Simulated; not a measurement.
# CH3Cl3SeZr: single points with varied inputs, part 2 of 2

Gaussian basis; the settings change from run to run.

## (8) revPBE0/STO-3G

This run has atoms shaken by 0.08 Å, a grid of angular degree 47, a point charge of 1.00 e beside it.

The input, in.yaml:

```yaml
crystal:
  periodic: [false, false, false]
  atoms:
    - {symbol: C, position_ang: [-0.189115, -1.291647, 1.018705]}
    - {symbol: Se, position_ang: [1.624895, -0.788611, -0.026313]}
    - {symbol: Zr, position_ang: [0.293520, 1.137856, -0.939584]}
    - {symbol: Cl, position_ang: [-1.710692, 0.125102, -2.004730]}
    - {symbol: Cl, position_ang: [1.589142, 2.216774, -2.405537]}
    - {symbol: Cl, position_ang: [-0.711406, 2.473003, 0.944791]}
    - {symbol: H, position_ang: [0.056168, -1.195304, 2.121400]}
    - {symbol: H, position_ang: [-0.813243, -0.564280, 0.807552]}
    - {symbol: H, position_ang: [-0.324901, -2.354885, 0.759483]}
basis:
  gaussian: {orbitals: STO-3G, final_grid: {core_spheres: 20, valence_spheres: 16, degree: 47}, point_charges: [{charge: 1.00, position_ang: [5.598, 0.161, 0.949]}]}
hamiltonian: {xc: {name: revPBE0}}
output: {forces: true}
```

The run is started by

```console
$ dft run in.yaml --threads 4 --pin off --events-out ev --progress --plain --max-ram 11315MiB
```

Output, shortened:

```text
Functional definition: revPBE0
  name "revPBE0"
  cite "Zhang & Yang, Phys. Rev. Lett. 80, 890 (1998) doi:10.1103/PhysRevLett.80.890"
  cite "Adamo & Barone, J. Chem. Phys. 110, 6158 (1999) doi:10.1063/1.478522"
  cite "Perdew, Burke & Ernzerhof, Phys. Rev. Lett. 77, 3865 (1996) doi:10.1103/PhysRevLett.77.3865"
[...]
914 factors; integrals over basis functions are off by at most 5.3e-5 eV
[...]
mean field -198230.17618316 eV, -7284.8246094917 hartree, gradient 6.0e-6 eV, S^2 0.000000; 0 other end points of the search recorded, 0 dependent functions left out
[...]
reference -198230.17620630 eV, -7284.8246103421 hartree; 67, 67 occupied and 13, 13 virtual orbitals, 914 factors
Total energy: -198230.17620630 eV, -7284.8246103421 hartree
Atom 0 at    -0.189115    -1.291647     1.018705 Å, force     8.054438    -3.964023     2.327371 eV/Å
Atom 1 at     1.624895    -0.788611    -0.026313 Å, force    -2.330654     0.406156     0.924205 eV/Å
Atom 2 at     0.293520     1.137856    -0.939584 Å, force    -4.720257    -1.330566     2.417078 eV/Å
Atom 3 at    -1.710692     0.125102    -2.004730 Å, force     2.499210     1.220293     1.155318 eV/Å
Atom 4 at     1.589142     2.216774    -2.405537 Å, force     1.185190     0.961114    -1.130507 eV/Å
Atom 5 at    -0.711406     2.473003     0.944791 Å, force     1.525596    -1.618448    -2.318854 eV/Å
Atom 6 at     0.056168    -1.195304     2.121400 Å, force    -0.116181    -0.246090    -1.222755 eV/Å
Atom 7 at    -0.813243    -0.564280     0.807552 Å, force    -5.165303     4.067125    -1.884293 eV/Å
Atom 8 at    -0.324901    -2.354885     0.759483 Å, force    -0.905822     0.532510    -0.259568 eV/Å
Dipole moment:     0.064294    -0.308487     0.183612 e Å
```

Run time: 2.8 s. Hardware: 4 threads of Arm Neoverse V2, shared host; peak memory 0.29 GiB.

Largest force 9.274 eV/Å, dipole 1.75 D.

## (9) wB97X-V/def2-SVPD

This run has atoms shaken by 0.08 Å, high accuracy.

The input, in.yaml:

```yaml
crystal:
  periodic: [false, false, false]
  atoms:
    - {symbol: C, position_ang: [-0.149903, -1.248120, 1.132840]}
    - {symbol: Se, position_ang: [1.535127, -0.877377, 0.007608]}
    - {symbol: Zr, position_ang: [0.152399, 1.006846, -0.952639]}
    - {symbol: Cl, position_ang: [-1.666023, 0.150328, -1.981404]}
    - {symbol: Cl, position_ang: [1.543490, 2.274003, -2.397128]}
    - {symbol: Cl, position_ang: [-0.604480, 2.420664, 0.770256]}
    - {symbol: H, position_ang: [0.104252, -1.041421, 2.046520]}
    - {symbol: H, position_ang: [-0.933161, -0.645740, 0.791780]}
    - {symbol: H, position_ang: [-0.324602, -2.524433, 0.777794]}
basis:
  gaussian: {orbitals: def2-SVPD}
hamiltonian: {xc: {name: wB97X-V}}
accuracy: high
output: {forces: true}
```

Same command.

Output, shortened:

```text
Functional definition: wB97X-V
  name "wB97X-V"
  cite "Mardirossian & Head-Gordon, Phys. Chem. Chem. Phys. 16, 9904 (2014) doi:10.1039/C3CP54374A"
  cite "Becke, J. Chem. Phys. 107, 8554 (1997) doi:10.1063/1.475007"
  cite "Vydrov & Van Voorhis, J. Chem. Phys. 133, 244103 (2010) doi:10.1063/1.3521275"
[...]
      + integral(e_c_pw_opposite_spin*poly(b97_u_opposite, cos0, cos1)) + vv10(b, c)
3846 factors; integrals over basis functions are off by at most 4.8e-9 eV
829 factors; integrals over basis functions are off by at most 2.0e-9 eV
[...]
mean field -105257.84560239 eV, -3868.1544795578 hartree, gradient 6.1e-8 eV, S^2 0.000000; 0 other end points of the search recorded, 0 dependent functions left out
[...]
reference -105257.84560215 eV, -3868.1544795488 hartree; 53, 53 occupied and 147, 147 virtual orbitals, 3846 factors
Total energy: -105257.84560215 eV, -3868.1544795488 hartree
Atom 0 at    -0.149903    -1.248120     1.132840 Å, force     0.909960    -6.037200    -7.575875 eV/Å
Atom 1 at     1.535127    -0.877377     0.007608 Å, force    -0.685458     0.204765     0.392257 eV/Å
Atom 2 at     0.152399     1.006846    -0.952639 Å, force     1.673299     0.960789     0.549393 eV/Å
Atom 3 at    -1.666023     0.150328    -1.981404 Å, force    -1.180435    -0.593049    -0.728729 eV/Å
Atom 4 at     1.543490     2.274003    -2.397128 Å, force    -0.345089    -0.367775     0.268907 eV/Å
Atom 5 at    -0.604480     2.420664     0.770256 Å, force     0.034132    -0.137023    -0.042439 eV/Å
Atom 6 at     0.104252    -1.041421     2.046520 Å, force     1.429236     0.829538     6.026417 eV/Å
Atom 7 at    -0.933161    -0.645740     0.791780 Å, force    -1.954669     0.892010    -0.574491 eV/Å
Atom 8 at    -0.324602    -2.524433     0.777794 Å, force     0.119024     4.247945     1.684560 eV/Å
Dipole moment:    -0.165379    -0.407186     0.227913 e Å
```

Wall time 95 s (4 threads of Arm Neoverse V2, shared host); peak memory 2.2 GiB.

Largest force 9.730 eV/Å, dipole 2.38 D.

## (10) r2SCAN0/ANO-RCC-VTZP

This run has multiplicity 3.

The input, in.yaml:

```yaml
crystal:
  periodic: [false, false, false]
  atoms:
    - {symbol: C, position_ang: [-0.080197, -1.246887, 1.001873]}
    - {symbol: Se, position_ang: [1.570171, -0.775022, 0.029473]}
    - {symbol: Zr, position_ang: [0.208765, 1.104834, -0.938129]}
    - {symbol: Cl, position_ang: [-1.609750, 0.205420, -2.091550]}
    - {symbol: Cl, position_ang: [1.617470, 2.269304, -2.361501]}
    - {symbol: Cl, position_ang: [-0.551952, 2.463920, 0.799976]}
    - {symbol: H, position_ang: [0.133169, -1.191905, 2.066470]}
    - {symbol: H, position_ang: [-0.921106, -0.577211, 0.789330]}
    - {symbol: H, position_ang: [-0.366578, -2.252464, 0.704069]}
basis:
  gaussian: {orbitals: ANO-RCC-VTZP}
magnetization: {spin_polarized: true, initial_magnetization: 2}
hamiltonian: {xc: {name: r2SCAN0}}
output: {forces: true}
```

The command is unchanged.

Output, shortened:

```text
Functional definition: r2SCAN0
  name "r2SCAN0"
  cite "Bursch, Neugebauer, Ehlert & Grimme, J. Chem. Phys. 156, 134105 (2022) doi:10.1063/5.0086040"
  cite "Furness, Kaplan, Ning, Perdew & Sun, J. Phys. Chem. Lett. 11, 8208 (2020) doi:10.1021/acs.jpclett.0c02405"
  cite "Furness, Kaplan, Ning, Perdew & Sun, J. Phys. Chem. Lett. 11, 9248 (2020) doi:10.1021/acs.jpclett.0c03077"
  parent r2scan
[...]
1886 factors; integrals over basis functions are off by at most 1.2e-3 eV
[...]
mean field -202808.61487816 eV, -7453.0791281557 hartree, gradient 1.6e-9 eV, S^2 2.009002; 6 other end points of the search recorded, 0 dependent functions left out
[...]
reference -202808.61490735 eV, -7453.0791292285 hartree; 68, 66 occupied and 217, 219 virtual orbitals, 1886 factors
Total energy: -202808.61490735 eV, -7453.0791292285 hartree
Relativity: scalar
Atom 0 at    -0.080197    -1.246887     1.001873 Å, force    -0.263305    -0.342271     0.386153 eV/Å
Atom 1 at     1.570171    -0.775022     0.029473 Å, force     0.203272    -1.185084     0.836174 eV/Å
Atom 2 at     0.208765     1.104834    -0.938129 Å, force    -1.023419     1.407548    -0.780761 eV/Å
Atom 3 at    -1.609750     0.205420    -2.091550 Å, force    -0.229447    -0.448617    -0.341473 eV/Å
Atom 4 at     1.617470     2.269304    -2.361501 Å, force     0.629336     0.615881    -0.683891 eV/Å
Atom 5 at    -0.551952     2.463920     0.799976 Å, force     0.095578     0.276830     0.558716 eV/Å
Atom 6 at     0.133169    -1.191905     2.066470 Å, force     0.060921    -0.198668    -0.009290 eV/Å
Atom 7 at    -0.921106    -0.577211     0.789330 Å, force     0.402943    -0.047193    -0.114596 eV/Å
Atom 8 at    -0.366578    -2.252464     0.704069 Å, force     0.124122    -0.078426     0.148969 eV/Å
Dipole moment:     0.281270    -1.102248     0.750083 e Å
```

Wall time 8.2 min (4 threads of Arm Neoverse V2, shared host); peak memory 2.8 GiB.

Largest force 1.907 eV/Å, dipole 6.54 D, ⟨S²⟩ 2.009.

## (11) The runs in one table

| level | charge | multiplicity | geometry | functions | energy (eV) | time |
| --- | --- | --- | --- | --- | --- | --- |
| PBE0/def2-mTZVP | 0 | 3 | relaxed | 163 | -105267.632 | 22 s |
| PBE0-DH/x2c-TZVPPall | 0 | 1 | relaxed | 326 | -202780.795 | 97 s |
| B3LYP5/cc-pVTZ-DK | 1 | 2 | relaxed | 294 | -202797.921 | 58 s |
| RPA/def2-mTZVPP | 0 | 1 | relaxed | 184 | -105199.678 | 5.5 s |
| SPW92/def2-TZVPD | 0 | 1 | scaled | 299 | -105056.714 | 5.5 s |
| B97/x2c-TZVPPall | 0 | 1 | relaxed | 326 | -202806.499 | 28 s |
| revPBE0/STO-3G | 0 | 1 | shaken, point charge | 80 | -198230.176 | 2.8 s |
| wB97X-V/def2-SVPD | 0 | 1 | shaken | 200 | -105257.846 | 95 s |
| r2SCAN0/ANO-RCC-VTZP | 0 | 3 | relaxed | 285 | -202808.615 | 8.2 min |

## (12) What came out

The summary covers parts 1 to 2.

```
                                         quantity                          value
                                             runs                              9
                                         quickest          revPBE0/STO-3G, 2.8 s
                                          slowest  r2SCAN0/ANO-RCC-VTZP, 8.2 min
spread of total energies, same state and geometry                     97606.8 eV
                  dipole, same state and geometry                 2.00 to 2.04 D
```

In words: r2SCAN0/ANO-RCC-VTZP took 180 times as long as revPBE0/STO-3G. The jobs differ in tasks and options as well as level. Total energies at one charge and spin differ by 97607 eV between levels, so only differences within one level mean anything. Some of these runs are scalar-relativistic and others not, which shifts the totals of all-electron atoms past neon by several eV an atom and more; core potentials, where a basis has them, take the core out of the total altogether. At the PBE0-D4/def2-TZVP geometry and in the same state, the sound runs without point charges leave forces up to 0.32 eV/Å (B97/x2c-TZVPPall), against 9.7 eV/Å where the atoms were moved.
